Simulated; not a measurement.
# Excited configurations of Tm

How tightly is the outer electron of Tm held in higher orbitals? Ground state, ion and excited configurations are run in turn.

Method: Dirac Kohn-Sham, PBE, spin-unpolarised, spherical densities, finite nucleus; open shells fill j = l - 1/2 first. Code: a radial shooting solver on a logarithmic mesh, Libxc functionals.

### 1 What is computed

| Property | Result |
| --- | --- |
| element | thulium (Z = 69) |
| charge | 0 |
| electrons | 69 |
| configuration | [Xe] 4f13 6s2 |
| nuclear rms radius | 5.2256 fm |

### 2 Ground configuration: [Xe] 4f13 6s2

Input:

```text
Z 69
configuration [Xe] 4f13 6s2
relativity Dirac
functional pbe,pbe
spin unpolarised
j_filling energy
nucleus finite rms 5.2256 fm
c 137.035999084
```

### 3 The ion: [Xe] 4f13 6s1

Input: that of step 2 with these lines changed.

```diff
@@ -1,3 +1,3 @@
 Z 69
-configuration [Xe] 4f13 6s2
+configuration [Xe] 4f13 6s1
 relativity Dirac
```

### 4 Outer electron in 5f: [Xe] 4f13 6s1 5f1

Input: that of step 3 with these lines changed.

```diff
@@ -1,3 +1,3 @@
 Z 69
-configuration [Xe] 4f13 6s1
+configuration [Xe] 4f13 6s1 5f1
 relativity Dirac
```

### 5 Outer electron in 6d: [Xe] 4f13 6s1 6d1

Input: that of step 4 with these lines changed.

```diff
@@ -1,3 +1,3 @@
 Z 69
-configuration [Xe] 4f13 6s1 5f1
+configuration [Xe] 4f13 6s1 6d1
 relativity Dirac
```

### 6 Outer electron in 6f: [Xe] 4f13 6s1 6f1

Input: that of step 5 with these lines changed.

```diff
@@ -1,3 +1,3 @@
 Z 69
-configuration [Xe] 4f13 6s1 6d1
+configuration [Xe] 4f13 6s1 6f1
 relativity Dirac
```

### 7 Outer electron in 7p: [Xe] 4f13 6s1 7p1

Input: that of step 6 with these lines changed.

```diff
@@ -1,3 +1,3 @@
 Z 69
-configuration [Xe] 4f13 6s1 6f1
+configuration [Xe] 4f13 6s1 7p1
 relativity Dirac
```

### 8 Outer electron in 7f: [Xe] 4f13 6s1 7f1

Input: that of step 7 with these lines changed.

```diff
@@ -1,3 +1,3 @@
 Z 69
-configuration [Xe] 4f13 6s1 7p1
+configuration [Xe] 4f13 6s1 7f1
 relativity Dirac
```

**Question.** What will these runs give? Wanted: for each run, outer orbital; excitation; binding; n*; quantum defect; <r>.

As calculated:

```
outer orbital  excitation (eV)  binding (eV)     n*  quantum defect  <r> (bohr)
           5f            5.536         0.924  3.837           1.163       16.95
           6d            4.993         1.467  3.045           2.955       11.70
           6f            5.814         0.646  4.591           1.409       28.62
           7p            4.808         1.651  2.870           4.130       12.36
           7f            5.989         0.471  5.377           1.623       42.74
```

In words: Binding is E(ion) − E, and n* = 1/√(2·binding) in atomic units. The Δ-SCF energy to the ion that was run is 6.460 eV (NIST's first ionisation energy, to the ion's ground state: 6.184 eV, measured). Mean quantum defects: f 1.40, d 2.95, p 4.13. They fall with l, since high-l orbitals stay out of the core. Self-interaction in the functional shifts them, so they are the method's values and not measured ones. Spin polarisation and multiplet splitting are left out, so open shells lie too high by an amount that depends on their filling.

**Sources of the measured values.**

NIST reports: ionisation energy of Tm 6.1844 eV.

Timing: 7 timed runs behind this needed 0.13 to 0.24 s of wall time each (median 0.16 s), on one thread (processor not recorded).
